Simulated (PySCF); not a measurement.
# propyl butanoate (C7H14O2): geometry, NMR shifts and electronic excitations

Wanted: the NMR shifts and electronic excitations of propyl butanoate (C7H14O2) (`CCCOC(=O)CCC`), by calculation.

Computed with PySCF 2.14.0, with density-fitted response routines of our own, on a single molecule in the gas phase. Atoms are numbered from 0 throughout.

**1. Starting geometry**

23 atoms, charge 0, multiplicity 1; geometry from: GFN2-xTB.

Bonds of the start (Å): C0–C1 1.52, C1–C2 1.53, C2–O3 1.43, O3–C4 1.34, C4–O5 1.20, C4–C6 1.51, C6–C7 1.53, C7–C8 1.52, C0–H9 1.09, C0–H10 1.09, C0–H11 1.09, C1–H12 1.09, C1–H13 1.09, C2–H14 1.09, C2–H15 1.10, C6–H16 1.09, C6–H17 1.09, C7–H18 1.09, C7–H19 1.09, C8–H20 1.09, C8–H21 1.09, C8–H22 1.09.

**2. Relaxing the molecule at PBE0-D3(BJ)/def2-SVP**

The job: settings as JSON, then the geometry in Å.

```
{"job": {"xc": "PBE0", "basis": "def2-SVP", "d3": "d3bj", "grid": 1, "kind": "geom"}, "charge": 0, "multiplicity": 1}
C     -3.926811    -0.331424     0.325076
C     -2.598962     0.409704     0.251458
C     -1.465889    -0.432216     0.832082
O     -0.230473     0.282953     0.838343
C      0.493158     0.267098    -0.287033
O      0.177433    -0.331805    -1.281033
C      1.745538     1.101248    -0.133424
C      2.958543     0.394197    -0.739250
C      3.344550    -0.842369     0.062207
H     -4.722007     0.279215    -0.094641
H     -4.179156    -0.564203     1.357299
H     -3.875479    -1.262187    -0.234850
H     -2.661606     1.347611     0.807393
H     -2.361622     0.644498    -0.787802
H     -1.660811    -0.680807     1.877641
H     -1.342517    -1.350023     0.247488
H      1.569059     2.042873    -0.659378
H      1.897268     1.316940     0.924265
H      3.799040     1.089770    -0.770967
H      2.715360     0.103938    -1.762535
H      2.526246    -1.558460     0.069426
H      4.215163    -1.323242    -0.376661
H      3.579222    -0.576326     1.090851
```

**Question.** This job is followed by: GIAO PBE0/pcSseg-1 NMR shielding, non-relativistic, gas phase; TDDFT B3LYP/def2-SVPD, vertical, gas phase, core orbitals frozen in the response; GIAO mPW1PW91/pcSseg-1 NMR shielding, non-relativistic, gas phase. What will the session give for the following? point group; rotational constants (main isotopes); 13C shifts against TMS (PBE0/pcSseg-1); 1H shifts against TMS (PBE0/pcSseg-1, means over atoms taken as alike); 17O shifts against H2O (PBE0/pcSseg-1); lowest singlet (B3LYP/def2-SVPD); brightest single state of those computed; lowest triplet; vertical ionisation energy (ΔSCF); range of the shift of O3.

As calculated:

| quantity | value |
| --- | --- |
| point group | C1 |
| rotational constants (main isotopes) | 4.82, 0.64, 0.63 GHz |
| 13C shifts against TMS (PBE0/pcSseg-1) | 177.8, 66.6, 36.2, 23.8, 19.1, 14.6, 10.9 ppm |
| 1H shifts against TMS (PBE0/pcSseg-1, means over atoms taken as alike) | 3.89, 2.17, 1.51, 1.50, 0.92, 0.87 ppm |
| 17O shifts against H2O (PBE0/pcSseg-1) | 426.2, 216.7 ppm |
| lowest singlet (B3LYP/def2-SVPD) | 5.87 eV (211 nm), f = 0.001 |
| brightest single state of those computed | state 3, 7.57 eV, f = 0.100 |
| lowest triplet | 5.37 eV |
| vertical ionisation energy (ΔSCF) | 9.97 eV |
| range of the shift of O3 | 215.9 to 216.7 ppm |

**Reading.** Over 11 steps the energy fell by 0.069 eV; of the close pairs, C0–H11 changed most, 1.087 to 1.102 Å. C4 (ester carbonyl carbon) lies farthest downfield among carbon, at 177.8 ppm; it is a carbonyl in resonance with an O or N lone pair, the region of acids, esters and amides. H14, H15 (mean) (hydrogen on an sp3 CH2 bonded to O) lies farthest downfield among hydrogen, at 3.89 ppm; its carbon carries O, an electronegative neighbour. At PBE0/pcSseg-1: Shielding is most anisotropic at O5 (span 723 ppm, paramagnetic term -498 ppm). The lowest singlet, at 5.87 eV, is HOMO→LUMO 0.93 and is dark; of the 10 states computed, the strongest absorption comes from state 3 at 7.57 eV. The lowest triplet lies 0.50 eV below the lowest singlet (triplets in Tamm-Dancoff, singlets in full TDDFT). ΔSCF puts the ionisation energy at 9.97 eV, 2.25 eV above −ε(HOMO). The dipole moment, 1.63 D, compares with 1.80 D measured (one conformer here). In ppm, O3 moves most: its shift spreads over 0.8 ppm, from 215.9 (mPW1PW91/pcSseg-1) to 216.7 (PBE0/pcSseg-1).

**Sources of the measured values.**

From Muller, Mokrushina, Arlt, J. Chem. Eng. Data 57 (2012) 1231, supporting information: dipole moment (phase not stated) 1.8 D.

Wall times with 23 atoms in the input: mPW1PW91/pcSseg-1 NMR shielding, 38 s; PBE0/pcSseg-1 NMR shielding, 41 s; PBE0-D3(BJ)/def2-SVP geometry optimisation, 3.9 min; TDDFT B3LYP/def2-SVPD, 5.5 min. They ran on one thread (processor not recorded). The times give a sense of scale, and aren't a controlled comparison.
